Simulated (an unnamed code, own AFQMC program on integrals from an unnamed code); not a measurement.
**CH2Ge (singlet): AFQMC on the coupled-cluster ladder at distance Ge1–C2 = 4.079 Å, cc-pVDZ**

Aim: compute CH2Ge (singlet) with auxiliary-field quantum Monte Carlo on the same integrals as coupled cluster, and set the energies side by side.

Computed with the unnamed code, Gaussian basis, and an in-house AFQMC program on its integrals; all values are calculated. Level: cc-pVDZ, frozen cores.

To be run: PBE (unrestricted); r2SCAN (unrestricted); PBE0 (unrestricted); B3LYP (unrestricted); wB97M-V (unrestricted); B2PLYP (unrestricted); CCSD(T) on RHF; Phaseless AFQMC, CISD trial on RHF; Phaseless AFQMC, single-determinant trial on RHF; UHF; CCSD(T) on UHF; CCSDT(Q) on UHF; Phaseless AFQMC, CISD trial on UHF; Phaseless AFQMC, single-determinant trial on UHF.

4 further runs of the same task are left out: 4 that didn't finish. Runs told in other sessions of the task aren't counted.

## (1) The geometry

The geometry derives from a PBE0/def2-TZVP stationary point (not a proven minimum). One bond is set to the value named and the two fragments are kept rigid. No spin-orbit coupling is included. The filled d shell of Ge may be among the frozen orbitals whatever the setting's name suggests.

4 atoms, charge 0, spin multiplicity 1.

Atoms are counted from 1 here; the program's logs count them from 0.

Bond lengths: Ge1–H3 1.529 Å, Ge1–H4 1.529 Å. Angles: H3–Ge1–H4 115.5°.

## (2) PBE (unrestricted)

in.yaml reads:

```yaml
crystal:
  periodic: [false, false, false]
  atoms:
    - {symbol: Ge, position_ang: [0.000000, 0.000000, 0.546305]}
    - {symbol: C, position_ang: [0.000000, 0.000000, -3.532695]}
    - {symbol: H, position_ang: [0.000000, 1.293054, 1.362457]}
    - {symbol: H, position_ang: [0.000000, -1.293054, 1.362457]}
basis:
  gaussian: {orbitals: cc-pVDZ}
magnetization: {spin_polarized: true, initial_magnetization: 0}
hamiltonian: {xc: {name: PBE}}
output: {orbitals: {seedname: orbitals}}
```

Launch:

```console
$ dft run in.yaml --threads 1 --pin off --events-out ev --progress --plain --max-ram 1382MiB
```

Standard output:

```text
Functional definition: PBE
  name "PBE"
  cite "Perdew, Burke & Ernzerhof, Phys. Rev. Lett. 77, 3865 (1996) doi:10.1103/PhysRevLett.77.3865"
  parent pbe
  parameter kappa = 0.804
  parameter beta = 0.06672455060314922
  exchange = pbe_x(kappa = kappa, mu = beta*pi^2/3)
  correlation = pbe_c(beta = beta)
671 factors; their error is unknown
mean field evaluation 1: about -57564.8703 eV, gradient 1.0e1 eV
mean field evaluation 2: about -57533.7726 eV, gradient 3.2e1 eV
mean field evaluation 4: about -57536.5772 eV, gradient 4.0e1 eV
mean field evaluation 8: about -57565.7805 eV, gradient 1.8e-1 eV
mean field evaluation 16: about -57565.9598 eV, gradient 1.2e0 eV
mean field evaluation 32: about -57567.1125 eV, gradient 3.6e-5 eV
mean field evaluation 64: about -57567.1126 eV, gradient 3.7e-4 eV
mean field evaluation 96: about -57566.2186 eV, gradient 1.4e0 eV
mean field evaluation 128: about -57567.1126 eV, gradient 8.6e-4 eV
mean field evaluation 160: about -57566.9440 eV, gradient 3.2e-1 eV
mean field evaluation 192: about -57566.9601 eV, gradient 3.8e-1 eV
mean field evaluation 224: about -57566.0732 eV, gradient 8.1e-1 eV
mean field evaluation 256: about -57565.7147 eV, gradient 5.8e0 eV
mean field evaluation 288: about -57565.9916 eV, gradient 1.9e-1 eV
mean field evaluation 320: about -57566.9113 eV, gradient 5.8e-2 eV
mean field -57567.11263585 eV, -2115.5523689772 hartree, gradient 1.6e-6 eV, S^2 1.004266; 22 other end points of the search recorded, 0 dependent functions left out
reference -57567.11266839 eV, -2115.5523701728 hartree; 20, 20 occupied and 31, 31 virtual orbitals, 671 factors
Total energy: -57567.11266839 eV, -2115.5523701728 hartree
```

Wall time 20 s (1 thread of Intel Xeon 6975P-C (Granite Rapids), shared host).

From the report: ⟨S²⟩ of the determinant 1.004 (pure singlet: 0.00). The determinant of PBE (⟨S²⟩ 1.00) is far from a pure spin state, so its energy mixes those of several spin states; that is harmless only where they are near-degenerate.

## (3) r2SCAN (unrestricted)

Edit in.yaml of step 2 so:

```diff
@@ -10,3 +10,2 @@
 magnetization: {spin_polarized: true, initial_magnetization: 0}
-hamiltonian: {xc: {name: PBE}}
-output: {orbitals: {seedname: orbitals}}
+hamiltonian: {xc: {name: r2SCAN}}
```

The command is unchanged.

Standard output, cut to the lines that bear on the results:

```text
Functional definition: r2SCAN
  name "r2SCAN"
  cite "Furness, Kaplan, Ning, Perdew & Sun, J. Phys. Chem. Lett. 11, 8208 (2020) doi:10.1021/acs.jpclett.0c02405"
  cite "Furness, Kaplan, Ning, Perdew & Sun, J. Phys. Chem. Lett. 11, 9248 (2020) doi:10.1021/acs.jpclett.0c03077"
  parent r2scan
[...]
671 factors; their error is unknown
[...]
mean field -57576.36712453 eV, -2115.8924651633 hartree, gradient 1.6e-6 eV, S^2 1.963033; 16 other end points of the search recorded, 0 dependent functions left out
reference -57576.36713568 eV, -2115.8924655728 hartree; 20, 20 occupied and 31, 31 virtual orbitals, 671 factors
Total energy: -57576.36713568 eV, -2115.8924655728 hartree
```

Wall time 37 s (1 thread of Intel Xeon 6975P-C (Granite Rapids), shared host).

From the report: ⟨S²⟩ of the determinant 1.963 (pure singlet: 0.00). The determinant of r2SCAN (⟨S²⟩ 1.96) is far from a pure spin state, so its energy mixes those of several spin states; that is harmless only where they are near-degenerate.

## (4) PBE0 (unrestricted)

Edit in.yaml of step 3 so:

```diff
@@ -10,2 +10,3 @@
 magnetization: {spin_polarized: true, initial_magnetization: 0}
-hamiltonian: {xc: {name: r2SCAN}}
+hamiltonian: {xc: {name: PBE0}}
+output: {orbitals: {seedname: orbitals}}
```

Same command.

Standard output, cut to the lines that bear on the results:

```text
Functional definition: PBE0
  name "PBE0"
  cite "Adamo & Barone, J. Chem. Phys. 110, 6158 (1999) doi:10.1063/1.478522"
  cite "Perdew, Burke & Ernzerhof, Phys. Rev. Lett. 77, 3865 (1996) doi:10.1103/PhysRevLett.77.3865"
  parent pbe
[...]
546 factors; integrals over basis functions are off by at most 1.2e-3 eV
[...]
mean field -57568.84257112 eV, -2115.6159429255 hartree, gradient 3.1e-6 eV, S^2 1.164389; 17 other end points of the search recorded, 0 dependent functions left out
reference -57568.84259591 eV, -2115.6159438367 hartree; 20, 20 occupied and 31, 31 virtual orbitals, 546 factors
Total energy: -57568.84259591 eV, -2115.6159438367 hartree
```

Wall time 17 s (1 thread of Intel Xeon 6975P-C (Granite Rapids), shared host).

From the report: ⟨S²⟩ of the determinant 1.164 (pure singlet: 0.00). The determinant of PBE0 (⟨S²⟩ 1.16) is far from a pure spin state, so its energy mixes those of several spin states; that is harmless only where they are near-degenerate.

## (5) B3LYP (unrestricted)

Edit in.yaml of step 4 so:

```diff
@@ -10,3 +10,2 @@
 magnetization: {spin_polarized: true, initial_magnetization: 0}
-hamiltonian: {xc: {name: PBE0}}
-output: {orbitals: {seedname: orbitals}}
+hamiltonian: {xc: {name: B3LYP}}
```

Launched as before.

Standard output, cut to the lines that bear on the results:

```text
Functional definition: B3LYP
  name "B3LYP"
  cite "Stephens, Devlin, Chabalowski & Frisch, J. Phys. Chem. 98, 11623 (1994) doi:10.1021/j100096a001"
  cite "Becke, Phys. Rev. A 38, 3098 (1988) doi:10.1103/PhysRevA.38.3098"
  cite "Lee, Yang & Parr, Phys. Rev. B 37, 785 (1988) doi:10.1103/PhysRevB.37.785"
  cite "Vosko, Wilk & Nusair, Can. J. Phys. 58, 1200 (1980) doi:10.1139/p80-159"
[...]
546 factors; integrals over basis functions are off by at most 1.2e-3 eV
[...]
mean field -57578.97439717 eV, -2115.9882806654 hartree, gradient 2.0e-6 eV, S^2 1.004372; 19 other end points of the search recorded, 0 dependent functions left out
reference -57578.97462451 eV, -2115.9882890200 hartree; 20, 20 occupied and 31, 31 virtual orbitals, 546 factors
Total energy: -57578.97462451 eV, -2115.9882890200 hartree
```

It took 22 s on 1 thread of Intel Xeon 6975P-C (Granite Rapids), shared host.

From the report: ⟨S²⟩ of the determinant 1.004 (pure singlet: 0.00). The determinant of B3LYP (⟨S²⟩ 1.00) is far from a pure spin state, so its energy mixes those of several spin states; that is harmless only where they are near-degenerate.

## (6) wB97M-V (unrestricted)

Edit in.yaml of step 5 so:

```diff
@@ -10,2 +10,3 @@
 magnetization: {spin_polarized: true, initial_magnetization: 0}
-hamiltonian: {xc: {name: B3LYP}}
+hamiltonian: {xc: {name: wB97M-V}}
+output: {orbitals: {seedname: orbitals}}
```

Launched as before.

Standard output, cut to the lines that bear on the results:

```text
Functional definition: wB97M-V
  name "wB97M-V"
  cite "Mardirossian & Head-Gordon, J. Chem. Phys. 144, 214110 (2016) doi:10.1063/1.4952647"
  cite "Becke, J. Chem. Phys. 107, 8554 (1997) doi:10.1063/1.475007"
  cite "Vydrov & Van Voorhis, J. Chem. Phys. 133, 244103 (2010) doi:10.1063/1.3521275"
  # Of w^i u^j: cxij and so on, Table III.
[...]
  gx(w, u) = 1 - cx + cx01*u + cx10*w
  gss(w, u) = css00 + css04*u^4 + css10*w + css20*w^2 + css43*w^4*u^3
  gos(w, u) = cos00 + cos10*w + (cos20 + cos21*u)*w^2 + (cos60 + cos61*u)*w^6
[...]
      + integral(e_c_pw_mod_opposite_spin*gos(b97_w_opposite, b97_u_opposite)) + vv10(b, c)
546 factors; integrals over basis functions are off by at most 1.2e-3 eV
161 factors; integrals over basis functions are off by at most 5.2e-5 eV
[...]
mean field -57573.55702880 eV, -2115.7891960497 hartree, gradient 3.0e-6 eV, S^2 1.001674; 9 other end points of the search recorded, 0 dependent functions left out
reference -57573.55706581 eV, -2115.7891974100 hartree; 20, 20 occupied and 31, 31 virtual orbitals, 546 factors
Total energy: -57573.55706581 eV, -2115.7891974100 hartree
```

It took 36 s on 1 thread of Intel Xeon 6975P-C (Granite Rapids), shared host; peak memory 0.26 GiB.

From the report: ⟨S²⟩ of the determinant 1.002 (pure singlet: 0.00). The determinant of wB97M-V (⟨S²⟩ 1.00) is far from a pure spin state, so its energy mixes those of several spin states; that is harmless only where they are near-degenerate.

## (7) B2PLYP (unrestricted)

Edit in.yaml of step 6 so:

```diff
@@ -10,3 +10,3 @@
 magnetization: {spin_polarized: true, initial_magnetization: 0}
-hamiltonian: {xc: {name: wB97M-V}}
-output: {orbitals: {seedname: orbitals}}
+hamiltonian: {xc: {name: B2PLYP}}
+correlation: {electrons: outside_noble_gas}
```

Launched as before.

Standard output, cut to the lines that bear on the results:

```text
Functional definition: B2PLYP
  name "B2PLYP"
  cite "Grimme, J. Chem. Phys. 124, 034108 (2006) doi:10.1063/1.2148954"
  cite "Becke, Phys. Rev. A 38, 3098 (1988) doi:10.1103/PhysRevA.38.3098"
  cite "Lee, Yang & Parr, Phys. Rev. B 37, 785 (1988) doi:10.1103/PhysRevB.37.785"
[...]
546 factors; integrals over basis functions are off by at most 1.2e-3 eV
[...]
mean field -57563.77894558 eV, -2115.4298581192 hartree, gradient 8.1e-12 eV, S^2 1.248165; 14 other end points of the search recorded, 0 dependent functions left out
15 core orbitals not correlated: weight in the atoms' cores, before any rotation towards them, 0.999 or more for the frozen orbitals, at most 0.001 for the correlated occupied ones
reference -57563.77908917 eV, -2115.4298633961 hartree; 5, 5 occupied and 31, 31 virtual orbitals, 546 factors
second order -4.39398848 eV of doubles, -0.00000000 eV of singles
Total energy: -57564.96546606 eV, -2115.4734619427 hartree
```

It took 29 s on 1 thread of Intel Xeon 6975P-C (Granite Rapids), shared host.

From the report: ⟨S²⟩ of the determinant 1.248 (pure singlet: 0.00). The determinant of B2PLYP (⟨S²⟩ 1.25) is far from a pure spin state, so its energy mixes those of several spin states; that is harmless only where they are near-degenerate.

## (8) CCSD(T) on RHF

Edit in.yaml of step 7 so:

```diff
@@ -9,4 +9,3 @@
   gaussian: {orbitals: cc-pVDZ}
-magnetization: {spin_polarized: true, initial_magnetization: 0}
-hamiltonian: {xc: {name: B2PLYP}}
-correlation: {electrons: outside_noble_gas}
+magnetization: {spin_polarized: false}
+correlation: {method: ccsd_t, electrons: outside_noble_gas, hamiltonian_folder: ham}
```

The command is unchanged.

Standard output, cut to the lines that bear on the results:

```text
Functional definition: HF
  name "HF"
  cite "Fock, Z. Phys. 61, 126 (1930) doi:10.1007/BF01340294"
  parent pbe
[...]
546 factors; integrals over basis functions are off by at most 1.2e-3 eV
[...]
mean field -57525.63058076 eV, -2114.0279315702 hartree, gradient 1.9e-6 eV, S^2 0.000000; 13 other end points of the search recorded, 0 dependent functions left out; unrestricted orbitals would lower it
[...]
determinant -57525.63058076 eV, -2114.0279315702 hartree, with singles and doubles -57531.29524578 eV, -2114.2361041697 hartree
determinant -57525.62495517 eV, -2114.0277248335 hartree, with singles and doubles -57531.29170016 eV, -2114.2359738709 hartree
determinant -57525.42025021 eV, -2114.0202020649 hartree, with singles and doubles -57531.14919585 eV, -2114.2307369341 hartree
determinant -57525.63058076 eV, -2114.0279315702 hartree, with singles and doubles -57531.37059042 eV, -2114.2388730345 hartree
determinant -57525.62495517 eV, -2114.0277248335 hartree, with singles and doubles -57531.36655204 eV, -2114.2387246267 hartree
determinant -57525.42025021 eV, -2114.0202020649 hartree, with singles and doubles -57531.23920101 eV, -2114.2340445626 hartree
unrestricted determinant -57527.60495338 eV, -2114.1004884257 hartree, S^2 1.5442
15 core orbitals not correlated: weight in the atoms' cores, before any rotation towards them, 0.999 or more for the frozen orbitals, at most 0.000 for the correlated occupied ones
reference -57525.63058076 eV, -2114.0279315702 hartree; 5, 5 occupied and 31, 31 virtual orbitals, 546 factors
second order -4.05505168 eV of doubles, -0.00000000 eV of singles
cycle   1  -5.74000799 eV  change    1.7e-6 eV  update   5.7e-6
[...]
cycle   4  -5.73999914 eV  change    2.7e-6 eV  update   3.6e-6
perturbative correction -0.14705765 eV, -0.0054042690 hartree
Total energy: -57531.51763755 eV, -2114.2442769168 hartree
```

Wall time 3.5 s (1 thread of Intel Xeon 6975P-C (Granite Rapids), shared host).

From the report: correlation -5.8871 eV; T1 0.011; largest double amplitude 0.34.

This run also writes the integrals to the folder ham.

## (9) Phaseless AFQMC, CISD trial on RHF

It reads the integrals that the CCSD(T) run on this determinant wrote.

Launch:

```console
$ afqmc ham --method phaseless --trial cisd --walkers 60 --populations 1 --least-time 40 --time-step 0.005 --steps-per-block 50 --equilibration-blocks 40 --max-blocks 300 --target-error 0.00076 --factor-cut 1e-05 --seed 4561 --release-times 0.24,0.51,0.99,1.62,2.4 --release-step 0.03 --release-every 4 --taylor-order 6
```

Standard output:

```text
orbitals 36  electrons 5 5  factors 253 of 546
reference energy -2114.02793157 Eh
CCSD correlation -0.21094057 Eh in 30 cycles, weight of the determinant in the CISD state 0.7404
energy of the start -2114.238872 Eh
 block  time / (1/Eh)  mean weight  energy / Eh
     1     0.250  1.0003  -2114.234706
     2     0.500  0.9994  -2114.234683
     3     0.750  1.0008  -2114.235992
     4     1.000  1.0002  -2114.235169
     5     1.250  0.9986  -2114.235183
     6     1.500  0.9982  -2114.237424
     7     1.750  0.9978  -2114.237811
     8     2.000  1.0003  -2114.238319
     9     2.250  1.0010  -2114.237723
    10     2.500  0.9991  -2114.242136
    13     3.250  1.0016  -2114.244103
    19     4.750  1.0008  -2114.244814
    25     6.250  1.0020  -2114.243152
    31     7.750  1.0007  -2114.246193
    37     9.250  0.9993  -2114.239871
    43    10.750  0.9989  -2114.251540
    49    12.250  1.0023  -2114.242488
    55    13.750  0.9991  -2114.251540
    61    15.250  1.0025  -2114.247433
    67    16.750  1.0018  -2114.252094
    73    18.250  1.0022  -2114.265439
    79    19.750  1.0003  -2114.248636
    85    21.250  0.9965  -2114.251278
    91    22.750  1.0005  -2114.248921
    97    24.250  0.9963  -2114.264051
   103    25.750  1.0007  -2114.242787
   109    27.250  0.9998  -2114.249618
   115    28.750  0.9987  -2114.242078
   121    30.250  1.0003  -2114.240289
   127    31.750  0.9989  -2114.259258
   133    33.250  1.0003  -2114.236684
   139    34.750  1.0021  -2114.237427
   145    36.250  0.9982  -2114.247252
   151    37.750  1.0011  -2114.239160
   157    39.250  1.0040  -2114.248358
   163    40.750  1.0023  -2114.243496
   169    42.250  1.0009  -2114.252101
   175    43.750  1.0009  -2114.250967
   181    45.250  0.9988  -2114.251182
   187    46.750  1.0007  -2114.238137
   193    48.250  1.0003  -2114.265182
   199    49.750  1.0008  -2114.253426
   205    51.250  1.0029  -2114.245479
   211    52.750  1.0022  -2114.240172
   217    54.250  0.9995  -2114.236290
   223    55.750  0.9990  -2114.243581
   229    57.250  0.9995  -2114.250916
   235    58.750  1.0009  -2114.242891
   241    60.250  1.0027  -2114.251528
   247    61.750  1.0000  -2114.247199
blocks merged  error / Eh  count
     1  0.000486  210
     2  0.000598  105
     4  0.000688  52
     8  0.000727  26
    16  0.000686  13
released: time / (1/Eh)  energy / Eh  error  mean overlap
  0.24  -2114.246233  0.000914  1.0016
  0.51  -2114.247142  0.001055  1.0040
  0.99  -2114.245429  0.001599  1.0268
  1.62  -2114.243862  0.001742  1.0587
  2.40  -2114.242353  0.002804  1.0839
energy -2114.246485 +/- 0.000727 Eh
```

Energy -57531.5777 ± 0.0198 eV. Caveats: constraint bias not in the error.

## (10) Phaseless AFQMC, single-determinant trial on RHF

It reads the integrals that the CCSD(T) run on this determinant wrote.

Launch:

```console
$ afqmc ham --method phaseless --trial hf --walkers 120 --populations 1 --least-time 40 --time-step 0.005 --steps-per-block 20 --equilibration-blocks 160 --max-blocks 600 --target-error 0.00228 --factor-cut 1e-05 --seed 6086 --taylor-order 6
```

Standard output:

```text
orbitals 36  electrons 5 5  factors 253 of 546
reference energy -2114.02793157 Eh
CCSD correlation -0.21094057 Eh in 30 cycles, weight of the determinant in the CISD state 0.7404
energy of the start -2114.027932 Eh
 block  time / (1/Eh)  mean weight  energy / Eh
     1     0.100  1.0013  -2114.059226
     2     0.200  1.0004  -2114.086737
     3     0.300  1.0014  -2114.105057
     4     0.400  1.0012  -2114.124805
     5     0.500  1.0020  -2114.141575
     6     0.600  1.0020  -2114.153801
     7     0.700  1.0000  -2114.166771
     8     0.800  1.0015  -2114.175210
     9     0.900  1.0002  -2114.178342
    10     1.000  0.9992  -2114.192467
    20     2.000  0.9995  -2114.214111
    39     3.900  1.0009  -2114.213655
    58     5.800  1.0013  -2114.263541
    77     7.700  0.9983  -2114.247691
    96     9.600  0.9994  -2114.223228
   115    11.500  1.0000  -2114.263782
   134    13.400  1.0006  -2114.248960
   153    15.300  1.0015  -2114.253656
   172    17.200  0.9984  -2114.210430
   191    19.100  0.9997  -2114.258380
   210    21.000  0.9989  -2114.250432
   229    22.900  1.0028  -2114.276677
   248    24.800  1.0026  -2114.255753
   267    26.700  1.0010  -2114.268784
   286    28.600  1.0019  -2114.243373
   305    30.500  1.0003  -2114.242351
   324    32.400  0.9967  -2114.223130
   343    34.300  1.0008  -2114.221058
   362    36.200  1.0015  -2114.247232
   381    38.100  0.9995  -2114.265028
   400    40.000  0.9998  -2114.244251
   419    41.900  1.0000  -2114.223406
   438    43.800  0.9995  -2114.269847
   457    45.700  0.9999  -2114.231593
   476    47.600  1.0003  -2114.219481
   495    49.500  0.9994  -2114.250640
   514    51.400  0.9984  -2114.239235
   533    53.300  0.9999  -2114.275104
   552    55.200  1.0013  -2114.283163
   571    57.100  0.9988  -2114.263901
   590    59.000  0.9983  -2114.263270
   609    60.900  0.9981  -2114.245195
   628    62.800  1.0013  -2114.297044
   647    64.700  0.9981  -2114.231572
   666    66.600  0.9994  -2114.245816
   685    68.500  0.9984  -2114.235215
   704    70.400  1.0005  -2114.271255
   723    72.300  1.0003  -2114.251098
   742    74.200  0.9999  -2114.233810
blocks merged  error / Eh  count
     1  0.000920  600
     2  0.001184  300
     4  0.001544  150
     8  0.002020  75
    16  0.002393  37
    32  0.002870  18
    64  0.003735  9
energy -2114.255096 +/- 0.002870 Eh
```

Energy -57531.8120 ± 0.0781 eV. Caveats: constraint bias not in the error. The error still grows with block length (0.0651 to 0.1016 eV), so the bar may be too small.

## (11) UHF

Edit in.yaml of step 8 so:

```diff
@@ -9,3 +9,4 @@
   gaussian: {orbitals: cc-pVDZ}
-magnetization: {spin_polarized: false}
-correlation: {method: ccsd_t, electrons: outside_noble_gas, hamiltonian_folder: ham}
+magnetization: {spin_polarized: true, initial_magnetization: 0}
+hamiltonian: {xc: hf}
+output: {orbitals: {seedname: orbitals}}
```

Launch:

```console
$ dft run in.yaml --threads 1 --pin off --events-out ev --progress --plain --max-ram 1382MiB
```

Standard output, cut to the lines that bear on the results:

```text
Functional definition: HF
  name "HF"
  cite "Fock, Z. Phys. 61, 126 (1930) doi:10.1007/BF01340294"
  parent pbe
[...]
546 factors; integrals over basis functions are off by at most 1.2e-3 eV
[...]
mean field -57528.02342196 eV, -2114.1158668623 hartree, gradient 1.6e-6 eV, S^2 2.001137; 12 other end points of the search recorded, 0 dependent functions left out
reference -57528.02342196 eV, -2114.1158668623 hartree; 20, 20 occupied and 31, 31 virtual orbitals, 546 factors
Total energy: -57528.02342196 eV, -2114.1158668623 hartree
```

Run time: 3.5 s. Hardware: 1 thread of Intel Xeon 6975P-C (Granite Rapids), shared host.

From the report: ⟨S²⟩ of the determinant 2.001 (pure singlet: 0.00). The determinant of HF (⟨S²⟩ 2.00) is far from a pure spin state, so its energy mixes those of several spin states; that is harmless only where they are near-degenerate.

(Part 1 of 2 ends here.)
